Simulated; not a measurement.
# CdF2: stress in a strained cell

Aim: deform CdF2 (zz strain of +2 %) and compute stress, forces and field gradients with LAPW, PAW and all-electron datasets made for the crystal.

Method: DFT LDA, scalar-relativistic.

## Step 1: The structure to begin with

Symmetry: Fm-3m, No. 225, cubic system. Conventional cell: a = 5.388 Å, b = 5.388 Å, c = 5.388 Å, α = 90.00°, β = 90.00°, γ = 90.00°. Cd (site symmetry m-3m) has 8 F at 2.33 Å as nearest neighbours. Around F (site symmetry -43m) lie 4 Cd at 2.33 Å.

Coordinates:

```xyz
3
Lattice="0.0000 2.6940 2.6940 2.6940 0.0000 2.6940 2.6940 2.6940 0.0000" Properties=species:S:1:pos:R:3 pbc="T T T"
Cd    0.0000    0.0000    0.0000
F     1.3470    1.3470    1.3470
F     4.0410    4.0410    4.0410
```

Atoms are numbered in the order of the input: Cd1, F2, F3.

## Step 2: After the deformation

Space group Fm-3m before, I4/mmm after.

## Step 3: All-electron LAPW

input.yaml reads:

```yaml
crystal:
  lattice:
    - [0.0, 2.694, 2.74788]
    - [2.694, 0.0, 2.74788]
    - [2.694, 2.694, 0.0]
  atoms:
    - { symbol: Cd, position: [0.0, 0.0, 0.0] }
    - { symbol: F, position: [0.25, 0.25, 0.25] }
    - { symbol: F, position: [0.75, 0.75, 0.75] }
kpoints:
  mp_grid: { grid: [8, 8, 8] }
  band_path:
    path:
      - [0.0, 0.0, 0.0]
      - [0.0, 0.5, 0.5]
      - [0.25, 0.75, 0.5]
      - [0.0, 0.5, 0.0]
      - [0.0, 0.0, 0.0]
      - [0.5, 0.5, 0.0]
      - [0.3701460977, 0.6298539023, 0.0]
      - [-0.3701460977, 0.3701460977, 0.0]
      - [0.0, 0.0, 0.0]
    npoints: 5
scf:
  occupations: { method: fermi_dirac, width: 0.02 }
hamiltonian:
  xc: lda
  pseudopotentials: { kind: all_electron, lapw: { basis_error: 0.001 } }
output:
  forces: true
  stress: true
  eigenvalues: true
```

The run is started by

```console
$ dft run input.yaml --threads 1 --pin off --max-ram 4096MiB --backend cpu --events-out ev --progress --plain --runs-dir out
```

The log of the run, cut to the lines that bear on the results:

```text
LAPW: plane waves up to 9.043 Å⁻¹, error target 1.0e-3 eV per atom; small_component_spin mean_spin; F in spheres of 1.057 Å, 7 of its electrons in bands, Dirac shells []; Cd in spheres of 1.292 Å, 30 of its electrons in bands, Dirac shells []
[...]
Pseudopotentials: kind: all_electron
Pseudopotential: Cd, LAPW, valence charge 30, Koelling and Harmon's equation, gaussian nucleus
Pseudopotential: F, LAPW, valence charge 7, Koelling and Harmon's equation, gaussian nucleus
Functional definition: SPW92
[...]
Crystal: 3 atoms, lattice volume = 39.886 Å³
Basis set: ecut = 311.57477893597456 eV, 531 PW (Γ), exchange–correlation at level 2
Bands: 27, of which v1, the nominal top of the filled ones, is band 22 counted from 1 (21 counted from 0)
Symmetry: 16 space group operations
Space group: I4/mmm (ITA 139), of the structure as read, at distance tolerance 3.4e-5 Å
k-points: 59 of 512
[...]
SCF iter   1: F=—  HF=-157509.935611 eV  |F-HF|=—  |Δ(HF+E_count)|=         —  Δρ=6.20e-2  dr2=2.01e0  ethr=4.57e-3  ⟨swp⟩=2.0  Hψ=9922  notcnv=0
[...]
SCF iter   8: F=-157508.361800 eV  HF=-157508.361800 eV  |F-HF|=4.69e-8  |Δ(HF+E_count)|=   9.66e-7  Δρ=8.07e-6  dr2=3.42e-8  ethr=4.63e-9  ⟨swp⟩=2.0  Hψ=4543  notcnv=0
[...]
NSCF: frozen V_eff on 41 k-points
SCF converged after 8 iterations
Free energy (F): -157508.361800 eV
[...]
E sigma→0 (E₀):  -157508.361800 eV
Fermi energy:    7.726165 eV
[...]
--- Forces (eV/Å), atoms counted from 1 ---
  atom   1  Cd    -0.00000000     0.00000000     0.00000000
  atom   2  F     -0.00000000     0.00000000     0.00000000
  atom   3  F      0.00000000     0.00000000    -0.00000000
[...]
--- Stress (GPa, compression-positive) ---
       -6.797840       0.000000      -0.000000
        0.000000      -6.797840      -0.000000
       -0.000000      -0.000000      -9.001063
  P = ⅓ Tr σ = -7.5322 GPa (-75.322 kbar)
--- Band table (eV; the first three rows and the last of 59) ---
  k-point 0: bands = ["-379.5444", "-379.5392", "-379.5347", "-379.5305", "-379.5305", "-91.7868", "-52.9764", "-52.9764", "-52.9688", "-14.0114", "-12.8947", "0.7762", "0.7852", "0.7852", "1.9714", "1.9824", "5.2643", "5.4315", "5.4315", "5.8187", "5.8187", "5.8762", "9.0627", "18.5418", [...]
[...]
```

It took 25 s on 1 thread of Arm Neoverse V1, shared host; peak memory 0.41 GiB.

In short: pressure -7.53 GPa; gap 2.71 eV, indirect from P to Γ.

## Step 4: PAW with frozen cores

input.yaml reads:

```yaml
crystal:
  lattice:
    - [0.0, 2.694, 2.74788]
    - [2.694, 0.0, 2.74788]
    - [2.694, 2.694, 0.0]
  atoms:
    - { symbol: Cd, position: [0.0, 0.0, 0.0] }
    - { symbol: F, position: [0.25, 0.25, 0.25] }
    - { symbol: F, position: [0.75, 0.75, 0.75] }
kpoints:
  mp_grid: { grid: [8, 8, 8] }
scf:
  occupations: { method: fermi_dirac, width: 0.02 }
hamiltonian:
  xc: lda
  pseudopotentials: { kind: paw }
output:
  forces: true
  stress: true
  eigenvalues: true
  efg: { contact_densities: true }
```

The run is started by

```console
$ dft run input.yaml --threads 1 --pin off --max-ram 4096MiB --backend cpu --events-out ev --progress --plain --runs-dir out
```

The log of the run:

```text
Cd: output.efg is read without spin–orbit coupling, which moves field gradients at and beside such atoms by some per cent and up to a factor of two; PAW files take it under magnetization.noncollinear and magnetization.spin_orbit
Engine: dft
Pseudopotentials: kind: paw
Pseudopotential: Cd, paw, valence charge 20, recommended cutoff 420 eV (normal)
Pseudopotential: F, paw, valence charge 7, recommended cutoff 420 eV (normal)
[... 1 set-up line as earlier in the session ...]
  exchange = slater_x
  correlation = pw_c
Crystal: 3 atoms, lattice volume = 39.886 Å³
Basis set: ecut = 420 eV, 757 PW (Γ)
Bands: 21, of which v1, the nominal top of the filled ones, is band 17 counted from 1 (16 counted from 0)
[... 2 set-up lines as earlier in the session ...]
k-points: 59 of 512
Non-local potential: Cd, projectors of the file, l = 0: 3, l = 1: 2, l = 2: 2, l = 3: 1
Non-local potential: F, projectors of the file, l = 0: 2, l = 1: 2, l = 2: 1
PAW form: soft (Blöchl's): semilocal exchange-correlation on the pseudo side does not see the compensation charge
PAW frozen core: Cd, regenerated for the run's functional, and the local potential with it (the file was generated under x = pbe(κ = 0.804, μ = 0.2195149727645171), c = pbe(β = 0.06672455060314922))
PAW frozen core: F, regenerated for the run's functional, and the local potential with it (the file was generated under x = pbe(κ = 0.804, μ = 0.2195149727645171), c = pbe(β = 0.06672455060314922))
PAW one-centre angular grid: Cd, 590 points (default); XC on 64 Gauss nodes
PAW one-centre angular grid: F, 110 points (default); XC on 64 Gauss nodes
Initial density: superposition of atomic densities (neutral atoms: chi_scale 0, normalization atom), corrected by the library's trained network
Initial wavefunctions: pseudopotential atomic-orbital guess
Functional: x = slater, c = lda
SCF iter   1: F=—  HF=-9706.326813 eV  |F-HF|=—  |Δ(HF+E_count)|=         —  Δρ=2.37e-2  dr2=1.60e-1  ethr=1.77e-3  ⟨swp⟩=5.2  Hψ=5178  notcnv=0
preconditioner: auto → none  [insulator: Δε(μ)=2.426 eV  Ē_g=15.853 eV  σ=0.020 eV  W_gap=1.00  n_scr=14 (ndim 8)  ℏωp=30.0 eV  f_vac=0.131  D(μ)=0.00/eV (n_scr^D=0)  ε∞_Penn≈4.6]
SCF iter   2: F=—  HF=-9706.290341 eV  |F-HF|=—  |Δ(HF+E_count)|=   3.65e-2  Δρ=1.32e-2  dr2=3.54e-2  ethr=4.71e-4  ⟨swp⟩=2.0  Hψ=2714  notcnv=0
SCF iter   3: F=—  HF=-9706.279508 eV  |F-HF|=—  |Δ(HF+E_count)|=   1.08e-2  Δρ=2.02e-3  dr2=7.97e-4  ethr=1.04e-4  ⟨swp⟩=2.0  Hψ=2227  notcnv=0
SCF iter   4: F=—  HF=-9706.279249 eV  |F-HF|=—  |Δ(HF+E_count)|=   2.59e-4  Δρ=8.59e-4  dr2=9.42e-5  ethr=2.34e-6  ⟨swp⟩=1.1  Hψ=1488  notcnv=0
SCF iter   5: F=—  HF=-9706.279206 eV  |F-HF|=—  |Δ(HF+E_count)|=   4.24e-5  Δρ=2.69e-5  dr2=1.38e-7  ethr=2.77e-7  ⟨swp⟩=2.0  Hψ=2018  notcnv=0
SCF iter   6: F=-9706.279206 eV  HF=-9706.279206 eV  |F-HF|=2.40e-10  |Δ(HF+E_count)|=   2.60e-9  Δρ=4.11e-6  dr2=2.72e-9  ethr=2.94e-10  ⟨swp⟩=4.8  Hψ=4530  notcnv=0
SCF 1 converged in 6 iterations: F = -9706.279206 eV  dr2 = 2.72e-9
SCF converged after 6 iterations
Free energy (F): -9706.279206 eV
Harris-Foulkes:  -9706.279206 eV  (|F-HF|=2.40e-10)
Internal energy: -9706.279206 eV  (E = F + TS)
E sigma→0 (E₀):  -9706.279206 eV
Fermi energy:    7.093408 eV
--- Per-component energies (eV) ---
  E_band       = -502.196601
  E_kinetic    = 913.558433
  E_local      = -4275.035349  (includes V_loc(G=0)·N_el)
  E_nonlocal   = 195.779786
  E_hartree    = 1882.151553
  E_xc         = -329.407455
  E_vxc        = -420.585687  (∫ρ·V_xc dr)
  E_paw        = -4325.278585  (= ΣΔE_a)
  E_vpaw       = -680.219096  (= ΣTr[D̂ρ^β])
  E_aug_tail   = 0.004019  (compensation charges beyond the density's cutoff)
  E_ewald      = -3769.044681
  E_core_change = 0.993072  (= ΣΔE_core)
  E_smearing   = -0.000000  (= −TS)
  E_closure    = -0.000000  (closes the sum)
  Σ components = -9706.279206   (vs F -9706.279206, Δ=0.00e0)
--- Forces (eV/Å), atoms counted from 1 ---
  atom   1  Cd    -0.00000000     0.00000000     0.00000000
  atom   2  F     -0.00000000     0.00000000     0.00000000
  atom   3  F      0.00000000     0.00000000    -0.00000000
  max |Σ_I F_I| component: 5.13e-30 eV/Å
--- Stress (GPa, compression-positive) ---
       -6.817374       0.000000      -0.000000
        0.000000      -6.817374      -0.000000
       -0.000000      -0.000000      -9.029945
  P = ⅓ Tr σ = -7.5549 GPa (-75.549 kbar)
--- PAW observables at the nuclei: V_zz in 10²¹ V/m², potentials from the cell's mean, atoms counted from 1 ---
  atom   1  Cd V_zz =    -0.499042   η = 0.0000   by run symmetry: allowed
            electrostatic potential = -7705.648687 V   contact ρ = 1031642.815343 e/Å³
  atom   2  F  V_zz =    +0.570272   η = 0.0000   by run symmetry: allowed
            electrostatic potential = -739.517317 V   contact ρ = 3086.017735 e/Å³
  atom   3  F  V_zz =    +0.570272   η = 0.0000   by run symmetry: allowed
            electrostatic potential = -739.517317 V   contact ρ = 3086.017735 e/Å³
--- Band table (eV; the first three rows and the last of 59) ---
  k-point 0: bands = ["-92.4573", "-53.6355", "-53.6355", "-53.6271", "-14.6485", "-13.5298", "0.1384", "0.1478", "0.1478", "1.3313", "1.3418", "4.6274", "4.7942", "4.7942", "5.1795", "5.1795", "5.2365", "8.4372", "17.9072", "17.9072", "17.9570"]
  k-point 1: bands = ["-92.4573", "-53.6357", "-53.6355", "-53.6273", "-14.5980", "-13.5744", "0.1980", "0.2065", "0.3070", "1.3145", "1.3235", "4.2360", "4.6007", "4.6752", "5.0840", "5.2027", "5.2246", "9.0277", "17.2017", "18.1395", "18.1606"]
  k-point 2: bands = ["-92.4573", "-53.6363", "-53.6356", "-53.6276", "-14.4606", "-13.6949", "0.3280", "0.3433", "0.7429", "1.3029", "1.3058", "3.5061", "4.3219", "4.3788", "4.5667", "5.2461", "5.2502", "10.3241", "16.0355", "18.7186", "18.7428"]
  k-point 58: bands = ["-92.4572", "-53.6363", "-53.6363", "-53.6294", "-14.2027", "-13.8722", "0.3496", "1.0913", "1.0913", "1.4481", "1.5869", "2.5587", "2.7843", "2.7843", "5.1320", "5.6301", "5.6301", "13.2984", "14.9951", "17.1453", "19.5115"]
```

It took 3.5 s on 1 thread of Arm Neoverse V1, shared host; peak memory 0.35 GiB.

This run gives: pressure -7.55 GPa; gap on the k mesh 2.72 eV; Vzz Cd1 -0.50 (η = 0.00), F2 0.57 (η = 0.00) (10²¹ V/m²).

## Step 5: All-electron PAW on datasets made for the crystal

input.yaml, as its differences from that of step 4:

```diff
@@ -15,3 +15,3 @@
   xc: lda
-  pseudopotentials: { kind: paw }
+  pseudopotentials: { kind: all_electron, datasets: crystal }
 output:
```

The run is started by

```console
$ dft run input.yaml --threads 1 --pin off --max-ram 4096MiB --backend cpu --events-out ev --progress --plain --runs-dir out
```

The log of the run, cut to the lines that bear on the results:

```text
[...]
Cd: output.efg is read without spin–orbit coupling, which moves field gradients at and beside such atoms by some per cent and up to a factor of two; PAW files take it under magnetization.noncollinear and magnetization.spin_orbit
[...]
[... 1 set-up line as earlier in the session ...]
Pseudopotential: Cd, paw, valence charge 20, recommended cutoff 320 eV (normal), Koelling and Harmon's equation, gaussian nucleus
Pseudopotential: F, paw, valence charge 7, recommended cutoff 320 eV (normal), Koelling and Harmon's equation, gaussian nucleus
[... 1 set-up line as earlier in the session ...]
[...]
Crystal: 3 atoms, lattice volume = 39.886 Å³
Basis set: ecut = 320 eV, 533 PW (Γ)
Bands: 17, of which v1, the nominal top of the filled ones, is band 13 counted from 1 (12 counted from 0)
[... 2 set-up lines as earlier in the session ...]
[...]
       -6.799978       0.000000      -0.000000
        0.000000      -6.799978      -0.000000
       -0.000000      -0.000000      -9.002709
  P = ⅓ Tr σ = -7.5342 GPa (-75.342 kbar)
  It holds what live shells' own plane waves past their cutoff add
--- PAW observables at the nuclei: V_zz in 10²¹ V/m², potentials from the cell's mean, atoms counted from 1 ---
  atom   1  Cd V_zz =    -0.495623   η = 0.0000   by run symmetry: allowed
            electrostatic potential = -7701.444474 V   contact ρ = 1031599.693112 e/Å³
  atom   2  F  V_zz =    +0.568826   η = 0.0000   by run symmetry: allowed
            electrostatic potential = -737.475818 V   contact ρ = 3087.007807 e/Å³
  atom   3  F  V_zz =    +0.568826   η = 0.0000   by run symmetry: allowed
            electrostatic potential = -737.475818 V   contact ρ = 3087.007807 e/Å³
--- Band table (eV; the first three rows and the last of 59) ---
  k-point 0: bands = ["-14.0112", "-12.8943", "0.7762", "0.7851", "0.7851", "1.9715", "1.9826", "5.2645", "5.4317", "5.4317", "5.8188", "5.8188", "5.8764", "9.0627", "18.5418"]
[...]
```

Run time: 11 s. Hardware: 1 thread of Arm Neoverse V1, shared host; peak memory 0.56 GiB.

This run gives: pressure -7.53 GPa; gap on the k mesh 2.71 eV; Vzz Cd1 -0.50 (η = 0.00), F2 0.57 (η = 0.00) (10²¹ V/m²).

## Step 6: Side by side

Stress (GPa, compression positive):

```tsv
method	xx	yy	zz	yz	xz	xy
LAPW	-6.80	-6.80	-9.00	0.00	0.00	0.00
PAW	-6.82	-6.82	-9.03	0.00	0.00	0.00
crystal datasets	-6.80	-6.80	-9.00	0.00	0.00	0.00
```

| method | pressure (GPa) | gap on the k mesh (eV) | Vzz Cd1 (10²¹ V/m²) | Vzz F2 (10²¹ V/m²) | SCF cycles, all passes |
| --- | --- | --- | --- | --- | --- |
| LAPW | -7.53 | 2.71 | – | – | 8 |
| PAW | -7.55 | 2.72 | -0.50 | 0.57 | 6 |
| crystal datasets | -7.53 | 2.71 | -0.50 | 0.57 | 9 |

## Step 7: Summary of results

| quantity | value |
| --- | --- |
| pressure | LAPW -7.53, PAW -7.55, crystal datasets -7.53 GPa |
| largest shear or deviatoric stress (LAPW) | 1.47 GPa |

What this shows: The largest part of the stress beyond the pressure is 1.47 GPa in size, in the zz component; the atoms are carried along and not relaxed. No run of the undeformed cell stands beside it, so the pressure holds what the given cell had before the change. PAW: stress within 0.03 GPa of LAPW. Crystal datasets: stress within 0.01 GPa of LAPW.
